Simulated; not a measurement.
Program: an electronic-structure code.

The input (input.yaml):

```yaml
crystal:
  lattice:
    - [5.907594, 0.0, 0.0]
    - [0.0, 5.331, 0.0]
    - [0.0, 0.0, 17.762407]
  atoms:
    - { symbol: Si, position: [0.0, 0.0, 0.0562987] }
    - { symbol: Si, position: [0.5, 0.25, 0.0562987] }
    - { symbol: O, position: [0.0172276, 0.00438174, 0.16049907] }
    - { symbol: O, position: [0.19385, 0.25, 0.0562987] }
    - { symbol: O, position: [0.49220022, 0.00401332, 0.12460574] }
    - { symbol: O, position: [0.80615, 0.25, 0.0562987] }
    - { symbol: Si, position: [0.509331, 0.00045125, 0.22722234] }
    - { symbol: Si, position: [0.0030336, 0.25004476, 0.23164316] }
    - { symbol: O, position: [0.56249437, -0.01027562, 0.33074843] }
    - { symbol: O, position: [0.70353411, 0.24994661, 0.22348751] }
    - { symbol: O, position: [0.99215551, -0.01840166, 0.29463872] }
    - { symbol: O, position: [0.31104253, 0.24995375, 0.2374843] }
    - { symbol: Si, position: [0.0, 0.5, 0.0562987] }
    - { symbol: Si, position: [0.5, 0.75, 0.0562987] }
    - { symbol: O, position: [0.01718251, 0.49563646, 0.16047701] }
    - { symbol: O, position: [0.19385, 0.75, 0.0562987] }
    - { symbol: O, position: [0.49225406, 0.49595936, 0.12461922] }
    - { symbol: O, position: [0.80615, 0.75, 0.0562987] }
    - { symbol: Si, position: [0.50930985, 0.49949599, 0.22731319] }
    - { symbol: Si, position: [0.01425862, 0.74997955, 0.22237517] }
    - { symbol: O, position: [0.56246044, 0.51026727, 0.33070469] }
    - { symbol: O, position: [0.70283265, 0.75000648, 0.21241188] }
    - { symbol: O, position: [0.99220332, 0.51837449, 0.29460819] }
    - { symbol: O, position: [0.31649588, 0.75001705, 0.23253414] }
    - { symbol: W, position: [0.76151671, 0.75006742, 0.35501766] }
total_charge: 7
basis:
  ecutwfc: 420.0
kpoints:
  mp_grid: { grid: [2, 3, 1] }
hamiltonian:
  xc: pbe
  pseudopotentials: { kind: paw, paw: { folder: soft_1 } }
scf:
  occupations: { method: gaussian, width: 0.05 }
  lower_state_search: "off"
  max_iter: 97
neb:
  images: 4
  f_tol: 0.05
  max_iterations: 8
  order_check: false
  climbing: immediate
  constraints: [{ sites: [0, 1, 3, 5, 12, 13, 15, 17] }]
  final_atoms:
    - { symbol: Si, position: [0.0, 0.0, 0.0562987] }
    - { symbol: Si, position: [0.5, 0.25, 0.0562987] }
    - { symbol: O, position: [0.01718251, -0.00436354, 0.16047701] }
    - { symbol: O, position: [0.19385, 0.25, 0.0562987] }
    - { symbol: O, position: [0.49225406, -0.00404064, 0.12461922] }
    - { symbol: O, position: [0.80615, 0.25, 0.0562987] }
    - { symbol: Si, position: [0.50930985, -0.00050401, 0.22731319] }
    - { symbol: Si, position: [0.01425862, 0.24997955, 0.22237517] }
    - { symbol: O, position: [0.56246044, 0.01026727, 0.33070469] }
    - { symbol: O, position: [0.70283265, 0.25000648, 0.21241188] }
    - { symbol: O, position: [0.99220332, 0.01837449, 0.29460819] }
    - { symbol: O, position: [0.31649588, 0.25001705, 0.23253414] }
    - { symbol: Si, position: [0.0, 0.5, 0.0562987] }
    - { symbol: Si, position: [0.5, 0.75, 0.0562987] }
    - { symbol: O, position: [0.0172276, 0.50438174, 0.16049907] }
    - { symbol: O, position: [0.19385, 0.75, 0.0562987] }
    - { symbol: O, position: [0.49220022, 0.50401332, 0.12460574] }
    - { symbol: O, position: [0.80615, 0.75, 0.0562987] }
    - { symbol: Si, position: [0.509331, 0.50045125, 0.22722234] }
    - { symbol: Si, position: [0.0030336, 0.75004476, 0.23164316] }
    - { symbol: O, position: [0.56249437, 0.48972438, 0.33074843] }
    - { symbol: O, position: [0.70353411, 0.74994661, 0.22348751] }
    - { symbol: O, position: [0.99215551, 0.48159834, 0.29463872] }
    - { symbol: O, position: [0.31104253, 0.74995375, 0.2374843] }
    - { symbol: W, position: [0.76151671, 1.25006742, 0.35501766] }
```

Command:

```bash
$ dft run input.yaml --threads 2 --pin off --max-ram 5120MiB --backend cpu --events-out ev --progress --plain --runs-dir out
```

What happens when this is run?

The calculation hadn't finished when its time ran out.

```
[...]
SCF iter  20: F=—  HF=-24525.142819 eV  |F-HF|=—  |Δ(HF+E_count)|=   8.38e-6  Δρ=1.24e-4  dr2=1.08e-4  ethr=1.50e-7  ⟨swp⟩=3.0  Hψ=635  notcnv=0  defer=64
SCF iter  21: F=—  HF=-24525.142839 eV  |F-HF|=—  |Δ(HF+E_count)|=   2.00e-5  Δρ=5.01e-5  dr2=1.83e-5  ethr=8.01e-8  ⟨swp⟩=2.5  Hψ=593  notcnv=0  defer=64
SCF iter  22: F=—  HF=-24525.142967 eV  |F-HF|=—  |Δ(HF+E_count)|=   1.28e-4  Δρ=3.30e-5  dr2=8.01e-6  ethr=1.36e-8  ⟨swp⟩=3.5  Hψ=806  notcnv=0  defer=64
SCF iter  23: F=—  HF=-24525.142971 eV  |F-HF|=—  |Δ(HF+E_count)|=   4.07e-6  Δρ=1.50e-5  dr2=1.65e-6  ethr=5.93e-9  ⟨swp⟩=2.8  Hψ=582  notcnv=0  defer=64
SCF iter  24: F=—  HF=-24525.142972 eV  |F-HF|=—  |Δ(HF+E_count)|=   1.41e-6  Δρ=8.82e-6  dr2=5.06e-7  ethr=1.22e-9  ⟨swp⟩=2.5  Hψ=541  notcnv=0  defer=64
SCF iter  25: F=-24525.142974 eV  HF=-24525.142973 eV  |F-HF|=6.30e-7  |Δ(HF+E_count)|=   9.20e-7  Δρ=3.72e-6  dr2=7.65e-8  ethr=7.41e-11  ⟨swp⟩=6.2  Hψ=2187  notcnv=0
SCF 2 converged in 25 iterations: F = -24525.142974 eV  dr2 = 7.65e-8
NSCF: frozen V_eff on 4 k-points
WARN: NEB end point (image 0): max|allowed force component| = 1.096e1 eV/Å (the criterion of neb.relax_end_points is 1.000e-2). That is over neb.f_tol: it is no minimum, so the barrier can be far off. Relax it first
WARN: NEB end point (image 5): max|allowed force component| = 1.096e1 eV/Å (the criterion of neb.relax_end_points is 1.000e-2). That is over neb.f_tol: it is no minimum, so the barrier can be far off. Relax it first
```

A run of the PBE path search behind this (25 atoms in its input) was stopped at its time limit after 4.2 min of wall time on 2 threads of Arm Neoverse V1, with a peak memory of 1.4 GiB. The host was shared with other jobs. The program was a development build.
